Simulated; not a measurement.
# LaTi2P3: what a guessed cell relaxes into

The task: take a trial cell of LaTi2P3 to zero force and stress.

Computed with an electronic-structure code (DFT PBE, scalar-relativistic, plane waves, PAW, unless a step's input says otherwise).

### 1 The system as given

It takes space group P6/mmm (No. 191, hexagonal). Conventional cell: a = 5.912 Å, b = 5.912 Å, c = 3.894 Å, α = 90.00°, β = 90.00°, γ = 120.00°. Around La (site symmetry 6/mmm) lie 6 Ti at 3.41 Å and 12 P at 3.54 Å and 2 La at 3.89 Å. Ti (site symmetry -6m2) is surrounded by 6 P at 2.59 Å. 

Structure file:

```
La Ti P
1.0
     5.91206    0.00000    0.00000
    -2.95603    5.12000    0.00000
     0.00000    0.00000    3.89360
La Ti P
1 2 3
Direct
  0.00000 0.00000 0.00000
  0.66667 0.33333 0.00000
  0.33333 0.66667 0.00000
  0.00000 0.50000 0.50000
  0.50000 0.50000 0.50000
  0.50000 0.00000 0.50000
```

Recipe of the guess: species swapped into a database cell of YSi2Rh3 (P6/mmm, No. 191), with La on the Y sites, Ti on the Si sites and P on the Rh sites. Its size is a rough estimate.

### 2 A first look at the guess

input.yaml reads:

```yaml
crystal:
  lattice:
    - [5.91206299, 0.0, 0.0]
    - [-2.9560315, 5.11999674, 0.0]
    - [0.0, 0.0, 3.89359785]
  atoms:
    - { symbol: La, position: [0.0, 0.0, 0.0] }
    - { symbol: Ti, position: [0.66666667, 0.33333333, 0.0] }
    - { symbol: Ti, position: [0.33333333, 0.66666667, 0.0] }
    - { symbol: P, position: [0.0, 0.5, 0.5] }
    - { symbol: P, position: [0.5, 0.5, 0.5] }
    - { symbol: P, position: [0.5, 0.0, 0.5] }
basis:
  ecutwfc: 420
kpoints:
  mp_grid: { grid: [3, 3, 4] }
hamiltonian:
  xc: pbe
scf:
  occupations: { method: gaussian, width: 0.1 }
  lower_state_search: "off"
output:
  forces: true
  stress: true
  eigenvalues: true
```

On the command line:

```
> dft run input.yaml --threads 1 --pin off --max-ram 2048MiB --backend cpu --events-out ev --progress --plain --runs-dir out
```

The log of the run (excerpt; [...] marks lines left out):

```text
[...]
SCF converged after 7 iterations
Free energy (F): -13520.724600 eV
[...]
E sigma→0 (E₀):  -13520.717178 eV
Entropy (-TS):   -0.014845 eV (-2.474 meV/atom)
Fermi energy:    11.683148 eV
[...]
--- Forces (eV/Å), atoms counted from 1 ---
  atom   1  La     0.00000000    -0.00000000     0.00000000
  atom   2  Ti    -0.00000000     0.00000000     0.00000000
  atom   3  Ti     0.00000000    -0.00000000    -0.00000000
  atom   4  P      0.00000000    -0.00000000     0.00000000
  atom   5  P     -0.00000000     0.00000000     0.00000000
  atom   6  P      0.00000000     0.00000000     0.00000000
[...]
--- Stress (GPa, compression-positive) ---
       -3.509543       0.000000      -0.000000
        0.000000      -3.509543       0.000000
       -0.000000       0.000000     -16.948206
  P = ⅓ Tr σ = -7.9891 GPa (-79.891 kbar)
--- Band table (eV; the first three rows and the last of 9) ---
[...]
```

Wall time 2.3 s (1 thread of Arm Neoverse V2, shared host); peak memory 0.38 GiB.

From the probe: pressure -8.0 GPa, largest force 0.00 eV/Å, gap on this mesh none (metal). A cheap, loose relaxation comes first.

### 3 A loose first relaxation

input.yaml: that of step 2 with these lines changed.

```diff
@@ -25 +25,6 @@
   eigenvalues: true
+relax:
+  adjacent_minimum: "off"
+  f_tol: 0.04
+  max_steps: 70
+  cell: { stress_tol: 0.4 }
```

On the command line:

```
> dft run input.yaml --threads 1 --pin off --max-ram 2048MiB --backend cpu --events-out ev --progress --plain --runs-dir out
```

The log of the run:

```text
Warning: RAYON_NUM_THREADS=1 ignored (pool sized by the plan → 1); use --threads N
Engine: dft, aarch64-unknown-linux-gnu
Pseudopotentials: kind: paw
Pseudopotential: La, paw, valence charge 11, recommended cutoff 420 eV (normal), La.paw
Pseudopotential: Ti, paw, valence charge 12, recommended cutoff 420 eV (normal), Ti.paw
Pseudopotential: P, paw, valence charge 5, recommended cutoff 420 eV (normal), P.paw
Functional definition: PBE
  parameter kappa = 0.804
  parameter beta = 0.06672455060314922
  exchange = pbe_x(kappa = kappa, mu = beta*pi^2/3)
  correlation = pbe_c(beta = beta)
Crystal: 6 atoms, lattice volume = 117.858 Å³
Basis set: ecut = 420 eV, 2293 PW (Γ), exchange–correlation on 80×80×54 points (8 copies of the dense FFT grid, shifted against one another)
Bands: 31, of which v1, the nominal top of the filled ones, is band 25 counted from 1 (24 counted from 0)
Symmetry: 24 space group operations
Space group: P6/mmm (ITA 191), of the structure as read, at distance tolerance 4.9e-5 Å
k-points: 9 of 36
Non-local potential: La, projectors of the file, l = 0: 3, l = 1: 2, l = 2: 2, l = 3: 3
Non-local potential: Ti, projectors of the file, l = 0: 3, l = 1: 2, l = 2: 3, l = 3: 1
Non-local potential: P, projectors of the file, l = 0: 2, l = 1: 2, l = 2: 2
PAW form: soft (Blöchl's): semilocal exchange-correlation on the pseudo side does not see the compensation charge
PAW one-centre angular grid: La, 590 points (default); XC on 64 Gauss nodes
PAW one-centre angular grid: Ti, 590 points (default); XC on 64 Gauss nodes
PAW one-centre angular grid: P, 110 points (default); XC on 64 Gauss nodes
Initial density: superposition of atomic densities (neutral atoms: chi_scale 0, normalization atom), corrected by the library's trained network
Initial wavefunctions: pseudopotential atomic-orbital guess
Functional: x = pbe(κ = 0.804, μ = 0.2195149727645171), c = pbe(β = 0.06672455060314922)
SCF iter   1: F=—  HF=-13520.725995 eV  |F-HF|=—  |Δ(HF+E_count)|=         —  Δρ=5.88e-3  dr2=3.60e-2  ethr=1.77e-3  ⟨swp⟩=7.8  Hψ=1379  notcnv=0
preconditioner: auto → Resta (q_TF=auto, 2.365 Å⁻¹)  ε∞=7.3  [insulator: Δε(μ)=0.134 eV  Ē_g=7.706 eV  σ=0.100 eV  W_gap=0.59  n_scr=26 (ndim 8)  ℏωp=19.3 eV  f_vac=0.000  D(μ)=2.59/eV (n_scr^D=8)  ε∞_Penn≈7.3]
SCF iter   2: F=—  HF=-13520.724386 eV  |F-HF|=—  |Δ(HF+E_count)|=   1.61e-3  Δρ=3.13e-3  dr2=7.93e-3  ethr=7.20e-5  ⟨swp⟩=2.6  Hψ=464  notcnv=0  defer=3
SCF iter   3: F=—  HF=-13520.724569 eV  |F-HF|=—  |Δ(HF+E_count)|=   1.83e-4  Δρ=6.44e-4  dr2=5.07e-4  ethr=1.59e-5  ⟨swp⟩=2.8  Hψ=368  notcnv=0  defer=4
SCF iter   4: F=—  HF=-13520.724596 eV  |F-HF|=—  |Δ(HF+E_count)|=   2.72e-5  Δρ=1.92e-4  dr2=5.90e-5  ethr=1.01e-6  ⟨swp⟩=2.6  Hψ=514  notcnv=0  defer=3
SCF iter   5: F=—  HF=-13520.724600 eV  |F-HF|=—  |Δ(HF+E_count)|=   3.36e-6  Δρ=8.32e-5  dr2=1.22e-5  ethr=1.18e-7  ⟨swp⟩=2.6  Hψ=448  notcnv=0  defer=3
SCF iter   6: F=—  HF=-13520.724600 eV  |F-HF|=—  |Δ(HF+E_count)|=   4.81e-7  Δρ=1.96e-5  dr2=5.33e-7  ethr=2.45e-8  ⟨swp⟩=2.0  Hψ=331  notcnv=0  defer=3
SCF iter   7: F=-13520.724600 eV  HF=-13520.724600 eV  |F-HF|=6.27e-9  |Δ(HF+E_count)|=   1.29e-7  Δρ=4.50e-6  dr2=2.36e-8  ethr=2.00e-10  ⟨swp⟩=12.2  Hψ=1421  notcnv=0
SCF 1 converged in 7 iterations: F = -13520.724600 eV  dr2 = 2.36e-8
relax step   1: F+E_penalty+E_count = -13520.72460032 eV  Δ(F+E_penalty+E_count) = +0.000e0 eV  max|allowed force component| = 5.089e-17 eV/Å  Δτ_max = 0.0000 Å  P = -7.989 GPa  Ω = 117.858 Å³  (7 SCF iters, dr2 threshold 1.00e-7 eV, accepted)
Crystal: 6 atoms, lattice volume = 111.428 Å³
Basis set: ecut = 420 eV, 2161 PW (Γ), exchange–correlation on 80×80×54 points (8 copies of the dense FFT grid, shifted against one another)
Initial density: handed on by an earlier stage of this run
Initial wavefunctions: those handed on with the density
iter 1 solved again at ethr=6.59e-5 eV; its pass at ethr=3.10e-3 eV (dr2=3.29e-2 eV) is discarded
SCF iter   1: F=—  HF=-13521.187445 eV  |F-HF|=—  |Δ(HF+E_count)|=         —  Δρ=5.16e-3  dr2=3.49e-2  ethr=6.59e-5  ⟨swp⟩=2.2  Hψ=2004  notcnv=0
preconditioner: auto → Kerker (q_TF=auto, 2.387 Å⁻¹)  [metal: Δε(μ)=0.073 eV  Ē_g=7.861 eV  σ=0.100 eV  W_gap=0.38  n_scr=26 (ndim 8)  ℏωp=19.9 eV  f_vac=0.000  D(μ)=3.21/eV (n_scr^D=26)]
SCF iter   2: F=—  HF=-13521.180764 eV  |F-HF|=—  |Δ(HF+E_count)|=   6.68e-3  Δρ=2.87e-3  dr2=1.16e-2  ethr=6.59e-5  ⟨swp⟩=1.9  Hψ=295  notcnv=0
SCF iter   3: F=—  HF=-13521.177894 eV  |F-HF|=—  |Δ(HF+E_count)|=   2.87e-3  Δρ=6.16e-4  dr2=6.35e-4  ethr=2.32e-5  ⟨swp⟩=2.6  Hψ=438  notcnv=0
SCF iter   4: F=—  HF=-13521.177790 eV  |F-HF|=—  |Δ(HF+E_count)|=   1.04e-4  Δρ=1.83e-4  dr2=4.94e-5  ethr=1.27e-6  ⟨swp⟩=2.1  Hψ=446  notcnv=0
SCF iter   5: F=—  HF=-13521.177754 eV  |F-HF|=—  |Δ(HF+E_count)|=   3.66e-5  Δρ=6.40e-5  dr2=8.74e-6  ethr=9.89e-8  ⟨swp⟩=2.0  Hψ=447  notcnv=0
SCF iter   6: F=-13521.177753 eV  HF=-13521.177753 eV  |F-HF|=2.18e-7  |Δ(HF+E_count)|=   2.90e-7  Δρ=1.62e-5  dr2=3.93e-7  ethr=1.20e-9  ⟨swp⟩=9.1  Hψ=1784  notcnv=0
SCF 2 converged in 6 iterations: F = -13521.177753 eV  dr2 = 3.93e-7
relax step   2: F+E_penalty+E_count = -13521.17775303 eV  Δ(F+E_penalty+E_count) = -4.532e-1 eV  max|allowed force component| = 5.937e-17 eV/Å  Δτ_max = 0.0000 Å  P = -2.347 GPa  Ω = 111.428 Å³  energy of the carried Pulay correction = +6.536e-4 eV  (6 SCF iters, dr2 threshold 6.00e-7 eV, accepted)
Crystal: 6 atoms, lattice volume = 109.913 Å³
Basis set: ecut = 420 eV, 2129 PW (Γ), exchange–correlation on 80×80×54 points (8 copies of the dense FFT grid, shifted against one another)
iter 1 solved again at ethr=2.13e-4 eV; its pass at ethr=3.10e-3 eV (dr2=1.06e-1 eV) is discarded
SCF iter   1: F=—  HF=-13521.357448 eV  |F-HF|=—  |Δ(HF+E_count)|=         —  Δρ=7.77e-3  dr2=1.08e-1  ethr=2.13e-4  ⟨swp⟩=1.8  Hψ=1996  notcnv=0
preconditioner: auto → Kerker (q_TF=auto, 2.393 Å⁻¹)  [metal: Δε(μ)=0.057 eV  Ē_g=7.959 eV  σ=0.100 eV  W_gap=0.30  n_scr=26 (ndim 8)  ℏωp=20.0 eV  f_vac=0.000  D(μ)=4.23/eV (n_scr^D=32)]
SCF iter   2: F=—  HF=-13521.337657 eV  |F-HF|=—  |Δ(HF+E_count)|=   1.98e-2  Δρ=4.24e-3  dr2=3.35e-2  ethr=2.13e-4  ⟨swp⟩=2.1  Hψ=331  notcnv=0
SCF iter   3: F=—  HF=-13521.328122 eV  |F-HF|=—  |Δ(HF+E_count)|=   9.53e-3  Δρ=9.82e-4  dr2=1.89e-3  ethr=6.70e-5  ⟨swp⟩=2.1  Hψ=425  notcnv=0
SCF iter   4: F=—  HF=-13521.327696 eV  |F-HF|=—  |Δ(HF+E_count)|=   4.25e-4  Δρ=4.12e-4  dr2=2.59e-4  ethr=3.78e-6  ⟨swp⟩=2.4  Hψ=490  notcnv=0
SCF iter   5: F=—  HF=-13521.327634 eV  |F-HF|=—  |Δ(HF+E_count)|=   6.26e-5  Δρ=1.02e-4  dr2=2.53e-5  ethr=5.18e-7  ⟨swp⟩=2.0  Hψ=421  notcnv=0
SCF iter   6: F=—  HF=-13521.327632 eV  |F-HF|=—  |Δ(HF+E_count)|=   2.22e-6  Δρ=2.09e-5  dr2=7.86e-7  ethr=5.06e-8  ⟨swp⟩=2.0  Hψ=474  notcnv=0
SCF iter   7: F=-13521.327631 eV  HF=-13521.327632 eV  |F-HF|=9.61e-9  |Δ(HF+E_count)|=   7.77e-8  Δρ=5.14e-6  dr2=2.89e-8  ethr=1.20e-9  ⟨swp⟩=9.7  Hψ=1441  notcnv=0
SCF 3 converged in 7 iterations: F = -13521.327631 eV  dr2 = 2.89e-8
relax step   3: F+E_penalty+E_count = -13521.32763150 eV  Δ(F+E_penalty+E_count) = -1.499e-1 eV  max|allowed force component| = 4.857e-17 eV/Å  Δτ_max = 0.0000 Å  P = +1.040 GPa  Ω = 109.913 Å³  energy of the carried Pulay correction = +8.843e-4 eV  (7 SCF iters, dr2 threshold 6.00e-7 eV, accepted)
[... 11 lines left out ...]
relax step   4: F+E_penalty+E_count = -13521.33581189 eV  Δ(F+E_penalty+E_count) = -8.180e-3 eV  max|allowed force component| = 6.168e-17 eV/Å  Δτ_max = 0.0000 Å  P = +0.135 GPa  Ω = 111.414 Å³  energy of the carried Pulay correction = +7.544e-4 eV  (6 SCF iters, dr2 threshold 6.00e-7 eV, accepted)
[... 12 lines left out ...]
relax step   5: F+E_penalty+E_count = -13521.35137063 eV  Δ(F+E_penalty+E_count) = -1.556e-2 eV  max|allowed force component| = 1.773e-17 eV/Å  Δτ_max = 0.0000 Å  P = -0.120 GPa  Ω = 113.104 Å³  energy of the carried Pulay correction = +6.267e-4 eV  (7 SCF iters, dr2 threshold 4.23e-7 eV, accepted)
[... 12 lines left out ...]
relax step   6: F+E_penalty+E_count = -13521.33459625 eV  Δ(F+E_penalty+E_count) = +1.677e-2 eV  max|allowed force component| = 3.123e-17 eV/Å  Δτ_max = 0.0000 Å  P = -1.102 GPa  Ω = 116.340 Å³  energy of the carried Pulay correction = +4.001e-4 eV  (7 SCF iters, dr2 threshold 6.00e-7 eV, rejected (line search))
[... 14 lines left out ...]
relax step   7: F+E_penalty+E_count = -13521.36387241 eV  Δ(F+E_penalty+E_count) = -1.250e-2 eV  max|allowed force component| = 2.737e-17 eV/Å  Δτ_max = 0.0000 Å  P = -0.059 GPa  Ω = 113.799 Å³  energy of the carried Pulay correction = +5.858e-4 eV  (8 SCF iters, accepted)
[... 11 lines left out ...]
relax step   8: F+E_penalty+E_count = -13521.36461675 eV  Δ(F+E_penalty+E_count) = -7.443e-4 eV  max|allowed force component| = 1.272e-17 eV/Å  Δτ_max = 0.0000 Å  P = -0.044 GPa  Ω = 114.015 Å³  energy of the carried Pulay correction = +5.744e-4 eV  (6 SCF iters, dr2 threshold 5.08e-7 eV, accepted)
Basis set: ecut = 420 eV, 2213 PW (Γ), exchange–correlation on 90×90×48 points (8 copies of the dense FFT grid, shifted against one another)
Initial wavefunctions: pseudopotential atomic-orbital guess (no wavefunctions were taken with the density)
iter 1 solved again at ethr=8.64e-8 eV; its pass at ethr=3.10e-3 eV (dr2=4.32e-5 eV) is discarded
SCF iter   1: F=—  HF=-13521.365082 eV  |F-HF|=—  |Δ(HF+E_count)|=         —  Δρ=2.12e-4  dr2=2.44e-6  ethr=8.64e-8  ⟨swp⟩=5.3  Hψ=2294  notcnv=0
preconditioner: auto → Resta (q_TF=auto, 2.378 Å⁻¹)  ε∞=7.5  [insulator: Δε(μ)=0.169 eV  Ē_g=7.706 eV  σ=0.100 eV  W_gap=0.53  n_scr=32 (ndim 8)  ℏωp=19.7 eV  f_vac=0.000  D(μ)=5.80/eV (n_scr^D=56)  ε∞_Penn≈7.5]
SCF iter   2: F=—  HF=-13521.365189 eV  |F-HF|=—  |Δ(HF+E_count)|=   1.07e-4  Δρ=1.09e-4  dr2=9.70e-7  ethr=4.88e-9  ⟨swp⟩=2.3  Hψ=512  notcnv=0
SCF iter   3: F=—  HF=-13521.365231 eV  |F-HF|=—  |Δ(HF+E_count)|=   4.17e-5  Δρ=1.72e-5  dr2=3.30e-7  ethr=1.94e-9  ⟨swp⟩=2.0  Hψ=400  notcnv=0
SCF iter   4: F=—  HF=-13521.365231 eV  |F-HF|=—  |Δ(HF+E_count)|=   2.52e-7  Δρ=2.89e-6  dr2=6.41e-9  ethr=6.60e-10  ⟨swp⟩=2.1  Hψ=371  notcnv=0
iter 5 did not close the SCF: its close was put off for the readings that it lacked (scf_convergence_deferred on its scf_iter line)
SCF iter   5: F=-13521.365231 eV  HF=-13521.365231 eV  |F-HF|=1.35e-10  |Δ(HF+E_count)|=   6.36e-9  Δρ=3.85e-7  dr2=1.95e-10  ethr=1.28e-11  ⟨swp⟩=2.4  Hψ=510  notcnv=0
SCF iter   6: F=-13521.365231 eV  HF=-13521.365231 eV  |F-HF|=1.82e-12  |Δ(HF+E_count)|=  3.64e-12  Δρ=1.03e-7  dr2=9.87e-12  ethr=1.00e-12  ⟨swp⟩=3.6  Hψ=988  notcnv=0
SCF 9 converged in 6 iterations: F = -13521.365231 eV  dr2 = 9.87e-12
relax step   9: F+E_penalty+E_count = -13521.36523139 eV  Δ(F+E_penalty+E_count) = -6.146e-4 eV  max|allowed force component| = 1.272e-17 eV/Å  Δτ_max = 0.0000 Å  P = -0.009 GPa  Ω = 114.015 Å³  stress off target by 2.93e-2 GPa  SCF on the basis re-selected at this cell (its energy is not comparable with the rows above)  (6 SCF iters)
basis re-selected at this cell: Δ(F+E_penalty+E_count) = -6.146e-4 eV, ΔP = +0.034 GPa vs the last step (what re-selecting the basis moved, of the pressure what is left beyond the Pulay correction that the steps carried, after the strain that the cell walked since its last selection, with what the two solves' SCF thresholds leave and, on support functions, any second-order correction that the steps lacked; it is no measure of the basis error at this ecutwfc). The dense FFT grid was sized anew with the basis: this SCF ran on 45×45×24 points, the steps before it on 40×40×27, so part of this shift can come from that change (see relax.cell in the input reference). This SCF's stress stands 2.93e-2 GPa from its target on what of the cell is left free (relax.cell.stress_tol is 4.00e-1 GPa) and its largest allowed force component is 1.27e-17 eV/Å (relax.f_tol is 4.00e-2 eV/Å): within both
SCF converged after 6 iterations
Free energy (F): -13521.365231 eV
Harris-Foulkes:  -13521.365231 eV  (|F-HF|=1.82e-12)
Internal energy: -13521.336230 eV  (E = F + TS)
E sigma→0 (E₀):  -13521.350731 eV
Entropy (-TS):   -0.029001 eV (-4.833 meV/atom)
Fermi energy:    12.090923 eV
--- Per-component energies (eV) ---
  E_band       = -318.759324
  E_kinetic    = 953.834799
  E_local      = -2593.763864  (includes V_loc(G=0)·N_el)
  E_nonlocal   = 213.320996
  E_hartree    = 1057.519222
  E_xc         = -522.245822
  E_vxc        = -578.585992  (∫ρ·V_xc dr)
  E_paw        = -9220.190090  (= ΣΔE_a)
  E_vpaw       = -428.604115  (= ΣTr[D̂ρ^β])
  E_aug_tail   = 0.000247  (compensation charges beyond the density's cutoff)
  E_ewald      = -3409.811718
  E_smearing   = -0.029001  (= −TS)
  E_closure    = 0.000000  (closes the sum)
  Σ components = -13521.365231   (vs F -13521.365231, Δ=0.00e0)
--- Forces (eV/Å), atoms counted from 1 ---
  atom   1  La     0.00000000     0.00000000     0.00000000
  atom   2  Ti     0.00000000    -0.00000000    -0.00000000
  atom   3  Ti    -0.00000000     0.00000000     0.00000000
  atom   4  P      0.00000000     0.00000000     0.00000000
  atom   5  P     -0.00000000     0.00000000     0.00000000
  atom   6  P     -0.00000000    -0.00000000     0.00000000
  max |Σ_I F_I| component: 8.10e-18 eV/Å
--- Stress (GPa, compression-positive) ---
       -0.028501       0.000000      -0.000000
        0.000000      -0.028501       0.000000
       -0.000000       0.000000       0.029282
  P = ⅓ Tr σ = -0.0092 GPa (-0.092 kbar)
--- Band table (eV; the first three rows and the last of 9) ---
  k-point 0: bands = ["-45.1142", "-45.1092", "-21.4328", "-21.4248", "-21.4248", "-21.4239", "-21.3817", "-21.3817", "-21.2870", "-5.0145", "-5.0145", "-4.2058", "-0.5573", "1.9778", "1.9778", "5.3280", "7.7787", "7.7787", "9.8033", "9.8033", "9.9726", "10.9101", "11.1854", "11.8041", "11.8041", "11.8275", "11.8275", "12.0835", "12.2654", "12.2654", "12.9369"]
  k-point 1: bands = ["-45.1108", "-45.1060", "-21.4873", "-21.4736", "-21.4169", "-21.4169", "-21.3763", "-21.3763", "-21.1982", "-5.0359", "-4.9031", "-4.9031", "0.1130", "2.1881", "2.1881", "6.1204", "7.4861", "7.4861", "7.7827", "8.6649", "8.6649", "10.8964", "10.8964", "12.0824", "12.3290", "12.3290", "12.5138", "12.6359", "12.6359", "12.8947", "13.0575"]
  k-point 2: bands = ["-45.1073", "-45.1027", "-21.5411", "-21.5229", "-21.4091", "-21.4091", "-21.3708", "-21.3708", "-21.1066", "-5.7506", "-4.7870", "-4.7870", "1.0264", "2.4337", "2.4337", "5.8913", "7.1237", "7.1237", "7.1749", "7.7773", "7.7773", "10.9624", "10.9624", "11.8486", "11.8486", "12.8581", "12.8581", "13.1044", "13.2168", "13.3517", "13.3517"]
  k-point 8: bands = ["-45.1050", "-45.1050", "-21.5320", "-21.5320", "-21.4200", "-21.3900", "-21.3900", "-21.3673", "-21.0985", "-5.7417", "-4.7948", "-4.7948", "1.5076", "1.5076", "2.3563", "6.9444", "6.9444", "7.8574", "7.8786", "7.8786", "9.1324", "9.5804", "10.7376", "10.7376", "10.8981", "12.0475", "12.0475", "12.9381", "12.9574", "12.9574", "13.2815"]
--- Relaxed structure (8 steps of the walk, 7 accepted, 1 SCFs on fresh bases) ---
  F+E_penalty+E_count = -13521.36523139 eV   max|allowed force component| = 1.272e-17 eV/Å   (the final SCF, on the basis selected at the relaxed cell)
  cell:  # Å, volume = 114.0154 Å³
    - [6.214632994445527, 3.0344907050999822e-9, -8.022182570878291e-18]
    - [-3.1073164998507092, 5.382030046869538, 4.01109128883144e-18]
    - [-5.283291611973445e-18, -1.5135287483909243e-34, 3.4088037282948958]
  atoms:
    - { symbol: La, position: [4.5176907337107907e-35, 1.117536658332859e-35, 1.3793676916129404e-36] }
    - { symbol: Ti, position: [0.6666666666666666, 0.3333333333333333, -3.851859888774472e-34] }
    - { symbol: Ti, position: [0.33333333333333326, 0.6666666666666666, -1.2072364022065902e-34] }
    - { symbol: P, position: [-5.5086082557435405e-17, 0.5, 0.5] }
    - { symbol: P, position: [0.5, 0.5000000000000001, 0.5] }
    - { symbol: P, position: [0.5, 5.145912651143513e-26, 0.5] }
```

Run time: 24 s. Hardware: 1 thread of Arm Neoverse V2, shared host; peak memory 0.4 GiB.

Relaxation path:

```csv
step,E - E(step 1) (eV/cell),largest force component (eV/Å),pressure (GPa),volume (Å³)
1,0.0000,0.0000,-7.99,117.86
2,-0.4532,0.0000,-2.35,111.43
3,-0.6030,0.0000,1.04,109.91
4,-0.6112,0.0000,0.14,111.41
5,-0.6268,0.0000,-0.12,113.10
6,-0.6100,0.0000,-1.10,116.34
7,-0.6393,0.0000,-0.06,113.80
8,-0.6400,0.0000,-0.04,114.02
9,-0.6406,0.0000,-0.01,114.02
```

Step 1 is the start. Step 9 repeats the geometry before it on a plane-wave basis chosen anew for that cell, so its energy need not be comparable with the rows above. Step 6 was tried and not accepted.

|  | before | after | change |
| --- | --- | --- | --- |
| a (Å) | 5.912 | 6.215 | +5.1 % |
| b (Å) | 5.912 | 6.215 | +5.1 % |
| c (Å) | 3.894 | 3.409 | -12.5 % |
| volume (Å³/atom) | 19.64 | 19.00 | -3.3 % |
| shortest distance (Å) | 2.589 | 2.475 | -4.4 % |
| space group (0.01 Å) | P6/mmm | P6/mmm | same |

Forces and stress were held to the start's 24 operations: a distortion of lower symmetry was not tested.

(Continued in part 2 of 2.)
